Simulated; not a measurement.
## Molecular dynamics of Li$_{23}$Br$_{8}$O$_{8}$, charge -1

The input (input.yaml):

```yaml
crystal:
  lattice:
    - [8.19312, 0.0, 0.0]
    - [0.0, 8.19312, 0.0]
    - [0.0, 0.0, 8.19312]
  atoms:
    - { symbol: Li, position: [0.26036254, 0.00719865, 0.00555906] }
    - { symbol: Li, position: [-0.01078488, 0.26634436, -0.02977253] }
    - { symbol: Li, position: [0.0068453, -0.02035311, 0.24157649] }
    - { symbol: Br, position: [0.26774995, 0.23040967, 0.24073383] }
    - { symbol: O, position: [-0.00666863, 0.00197206, 0.00267459] }
    - { symbol: Li, position: [0.50825068, 0.27173723, 0.47947718] }
    - { symbol: Li, position: [0.03986336, 0.20480807, 0.49519036] }
    - { symbol: Li, position: [-0.00284116, 0.00513743, 0.75747065] }
    - { symbol: Br, position: [0.26854968, 0.26104185, 0.75852134] }
    - { symbol: O, position: [-0.03828523, 0.00276418, 0.50472903] }
    - { symbol: Li, position: [0.26751681, 0.47430662, -0.01321522] }
    - { symbol: Li, position: [0.02811726, 0.70957984, -0.00209538] }
    - { symbol: Li, position: [0.00596287, 0.45189115, 0.24409969] }
    - { symbol: Br, position: [0.23581157, 0.78547355, 0.26088755] }
    - { symbol: O, position: [0.02417206, 0.48399161, 0.00301998] }
    - { symbol: Li, position: [0.2393855, 0.51289196, 0.47615433] }
    - { symbol: Li, position: [0.01034874, 0.77123345, 0.50045688] }
    - { symbol: Li, position: [-0.00015836, 0.47402876, 0.76584306] }
    - { symbol: Br, position: [0.23402839, 0.74663564, 0.7713626] }
    - { symbol: O, position: [0.00992545, 0.47689344, 0.48214188] }
    - { symbol: Li, position: [0.74045698, 0.00213349, -0.03000398] }
    - { symbol: Li, position: [0.5139788, 0.24722163, 0.04147023] }
    - { symbol: Li, position: [0.49576626, -0.02163692, 0.29005277] }
    - { symbol: Br, position: [0.76434745, 0.24928877, 0.25897019] }
    - { symbol: O, position: [0.48029505, -0.01462949, -0.01381834] }
    - { symbol: Li, position: [0.73676957, -0.01567376, 0.53390647] }
    - { symbol: Li, position: [0.44952597, -0.00703809, 0.73615707] }
    - { symbol: Br, position: [0.7496429, 0.27198036, 0.72901587] }
    - { symbol: O, position: [0.52339085, 0.00403068, 0.52166192] }
    - { symbol: Li, position: [0.73817069, 0.48153855, 0.01366906] }
    - { symbol: Li, position: [0.49032722, 0.74771223, 0.00522696] }
    - { symbol: Li, position: [0.49861901, 0.50057753, 0.28507599] }
    - { symbol: Br, position: [0.73099719, 0.75054013, 0.24738714] }
    - { symbol: O, position: [0.50645003, 0.49736263, 0.02973661] }
    - { symbol: Li, position: [0.76882335, 0.45101202, 0.52331725] }
    - { symbol: Li, position: [0.46550053, 0.77242176, 0.50905354] }
    - { symbol: Li, position: [0.49708818, 0.47389551, 0.74896787] }
    - { symbol: Br, position: [0.73517794, 0.71379337, 0.71788458] }
    - { symbol: O, position: [0.46158588, 0.49709253, 0.51227473] }
total_charge: -1
basis:
  ecutwfc: 420.0
kpoints:
  mp_grid: { grid: [1, 1, 1] }
hamiltonian:
  xc: pbe
scf:
  occupations: { method: fermi_dirac, width: 0.05 }
  lower_state_search: "off"
md:
  timestep: 1
  n_steps: 400
  ensemble: nve
  temperature: 1440.0
  initial_velocities: maxwell_boltzmann
  seed: 836266
```

Launched with:

```bash
$ dft run input.yaml --threads 1 --pin off --max-ram 3072MiB --backend cpu --events-out ev --progress --plain --runs-dir out
```

It goes on from the last frame of an earlier run, with new velocities.

Output, in part (step lines):

```
md step     0: t =     0.00 fs  T =  1440.0 K  F+E_penalty+E_count = -31549.95292946 eV  E_kin = 7.073107 eV  conserved = -31542.87982232 eV  (8 SCF iters)
md step     1: t =     1.00 fs  T =  1436.6 K  F+E_penalty+E_count = -31549.93598514 eV  E_kin = 7.056199 eV  conserved = -31542.87978645 eV  (7 SCF iters)
md step     2: t =     2.00 fs  T =  1427.4 K  F+E_penalty+E_count = -31549.89084085 eV  E_kin = 7.011099 eV  conserved = -31542.87974144 eV  (7 SCF iters)
md step     3: t =     3.00 fs  T =  1412.6 K  F+E_penalty+E_count = -31549.81836330 eV  E_kin = 6.938677 eV  conserved = -31542.87968633 eV  (7 SCF iters)
md step     4: t =     4.00 fs  T =  1392.6 K  F+E_penalty+E_count = -31549.71979707 eV  E_kin = 6.840186 eV  conserved = -31542.87961089 eV  (7 SCF iters)
md step     5: t =     5.00 fs  T =  1367.6 K  F+E_penalty+E_count = -31549.59689611 eV  E_kin = 6.717400 eV  conserved = -31542.87949574 eV  (3 SCF iters)
md step     6: t =     6.00 fs  T =  1338.2 K  F+E_penalty+E_count = -31549.45215438 eV  E_kin = 6.572834 eV  conserved = -31542.87931997 eV  (3 SCF iters)
md step     7: t =     7.00 fs  T =  1305.0 K  F+E_penalty+E_count = -31549.28908754 eV  E_kin = 6.410022 eV  conserved = -31542.87906585 eV  (3 SCF iters)
[... lines left out ...]
```

The steps, from the saved trajectory:

```tsv
time (fs)	T (K)	potential energy less start (eV)	conserved less start (meV/atom)
0.0	1440	0.000	0.00
13.0	1097	1.688	0.08
26.0	933	2.491	0.05
39.0	877	2.770	0.06
52.0	1063	1.855	0.03
65.0	1073	1.805	0.04
78.0	921	2.551	0.04
91.0	839	2.955	0.04
104.0	1029	2.020	0.02
117.0	996	2.180	0.03
130.0	740	3.443	0.09
143.0	1024	2.043	0.02
156.0	1039	1.972	0.04
169.0	1011	2.107	0.04
182.0	1061	1.864	0.01
195.0	950	2.410	0.06
208.0	1099	1.678	0.03
221.0	1001	2.159	0.06
234.0	1094	1.699	0.04
247.0	1110	1.624	0.03
260.0	897	2.671	0.08
273.0	994	2.193	0.03
286.0	970	2.308	0.04
299.0	842	2.940	0.06
312.0	868	2.814	0.05
325.0	940	2.457	0.05
338.0	920	2.557	0.04
351.0	834	2.981	0.07
364.0	1020	2.063	0.05
377.0	1106	1.643	0.04
390.0	1052	1.910	0.06
```

All steps were run. The conserved energy stayed within 0.09 meV per atom of its start (net change 0.046 meV per atom), so the integration is sound. A run of 0.4 ps of so small a system gives no equilibrium averages. Limits of this set-up: coarse k mesh, charged cell in a uniform background, uncorrected.

Mean squared displacements from the first frame to the last, about the centre of mass: Li 0.23 Å², Br 0.20 Å², O 0.11 Å².

Last frame:

```xyz
39
Lattice="8.1931 0.0000 0.0000 0.0000 8.1931 0.0000 0.0000 0.0000 8.1931" Properties=species:S:1:pos:R:3
Li 2.129 0.010 -0.541
Li -0.252 1.966 0.148
Li -0.154 0.258 1.921
Br 1.778 1.926 1.899
O -0.121 -0.029 0.020
Li 3.969 1.989 3.731
Li 0.042 1.482 3.991
Li -0.159 0.377 6.035
Br 2.134 1.959 5.585
O -0.343 -0.413 3.798
Li 2.143 3.623 0.010
Li 0.182 6.111 -0.022
Li 0.103 3.976 2.092
Br 1.957 6.060 2.258
O 0.184 3.880 -0.010
Li 2.305 4.001 4.170
Li -0.161 5.885 3.559
Li -0.022 4.290 6.328
Br 1.808 6.110 6.539
O 0.138 4.200 4.185
Li 6.020 -0.446 -0.027
Li 4.023 2.052 -0.219
Li 3.446 -0.032 2.529
Br 6.387 2.039 2.108
O 4.022 0.153 -0.284
Li 6.174 0.071 3.660
Li 4.265 0.142 6.009
Br 6.441 2.527 6.343
O 4.276 0.032 4.161
Li 6.164 3.961 0.153
Li 4.024 6.277 -0.235
Li 4.135 4.429 1.885
Br 6.028 6.076 1.837
O 4.044 3.960 -0.046
Li 6.442 3.674 4.195
Li 4.235 5.916 4.168
Li 4.333 4.170 6.076
Br 6.074 6.094 6.425
O 4.178 4.210 4.246
```

The run took 15 min on 1 thread of Intel(R) Xeon(R) Platinum 8488C (Sapphire Rapids), on a shared host, peak memory 0.74 GiB.
